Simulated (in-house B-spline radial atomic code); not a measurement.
# Pt⁺: ionisation energy by several methods

How far do functionals differ on the ionisation energy of Pt⁺? Each run solves Pt⁺ and then the next ion ([Xe] 4f14 5d8).

Program: in-house B-spline radial atomic code version 1. Level of theory: non-relativistic, several functionals, spin-polarised, exact exchange averaged over the configuration; spherical all-electron atom at the radial basis limit. These are calculated values, not measurements, unless marked.

## 1. Starting point

```
element       : platinum (Z = 78)
charge        : +1
electrons     : 77
configuration : [Xe] 4f14 5d9
nucleus       : point
```

Outer shells as boxes (Hund's rule):

[Xe] 4f14 5d9
```
[Xe] core
4f [↑↓][↑↓][↑↓][↑↓][↑↓][↑↓][↑↓]
5d [↑↓][↑↓][↑↓][↑↓][↑ ]
```

Where spins are not typed, each open shell is filled with up spins first.

## 2. r2SCAN0

The run's settings:

```ini
Z = 78
electrons = 77.0
configuration = [Xe] 4f14 5d9
hamiltonian = nr
method = r2scan0
spin_polarised = True
exact_exchange = averaged over the configuration
```

The run is started by

```sh
$ python run_scf.py task.json out
```

task.json lists these runs, among others, and the program works through them in turn.

## 3. PBE0

Changes to the settings of step 2:

```diff
@@ -4,3 +4,3 @@
 hamiltonian = nr
-method = r2scan0
+method = pbe0
 spin_polarised = True
```

## 4. ωB97X

Changes to the settings of step 3:

```diff
@@ -4,3 +4,3 @@
 hamiltonian = nr
-method = pbe0
+method = wb97x
 spin_polarised = True
```

## 5. M06-2X

Changes to the settings of step 4:

```diff
@@ -4,3 +4,3 @@
 hamiltonian = nr
-method = wb97x
+method = m062x
 spin_polarised = True
```

## 6. B97-1

Changes to the settings of step 5:

```diff
@@ -4,3 +4,3 @@
 hamiltonian = nr
-method = m062x
+method = b97_1
 spin_polarised = True
```

## 7. HSE06

Changes to the settings of step 6:

```diff
@@ -4,3 +4,3 @@
 hamiltonian = nr
-method = b97_1
+method = hse06
 spin_polarised = True
```

Q: The tabulated ionisation energy is 18.56 ± 0.12 eV (measured; NIST Atomic Spectra Database). What does each method give, and which comes nearest?

**Answer**, as computed:

| method | rung | total energy (hartree) | ΔSCF (eV) | −ε highest (eV) | ΔSCF less tabulated (eV) |
| --- | --- | --- | --- | --- | --- |
| r2SCAN0 | global hybrid | -17335.2364 | 19.923 | 16.102 (5d down) | +1.363 |
| PBE0 | global hybrid | -17334.7873 | 19.890 | 16.041 (5d down) | +1.330 |
| M06-2X | global hybrid | -17336.6344 | 19.870 | 18.003 (5d down) | +1.310 |
| B97-1 | global hybrid | -17334.9065 | 19.903 | 15.752 (5d down) | +1.343 |
| ωB97X | range-separated hybrid | -17335.5318 | 19.715 | 18.506 (5d down) | +1.155 |
| HSE06 | range-separated hybrid | -17334.4101 | 19.882 | 15.627 (5d down) | +1.322 |

What this shows: The tabulated ionisation energy is 18.56 ± 0.12 eV (measured; NIST Atomic Spectra Database). ωB97X comes nearest (+1.155 eV) and r2SCAN0 is farthest (+1.363 eV, 7.3 %). All methods miss on the same side by much the same amount, which points to something that they share. These runs lack relativity altogether, which can outweigh the gaps between the methods, so the nearest may be so by luck. These runs leave out relativity, which matters at this nuclear charge. Open shells are averaged (over orientations, and over spins where the run is restricted), while tables refer to the lowest levels.

**Sources of the measured values.**

From NIST Atomic Spectra Database: ionisation energy of Pt⁺ 18.56 ± 0.12 eV.

Time and hardware: 6 timed runs behind this took 0.8 to 3.9 s of wall time each (median 1.1 s), on one thread (processor not recorded).
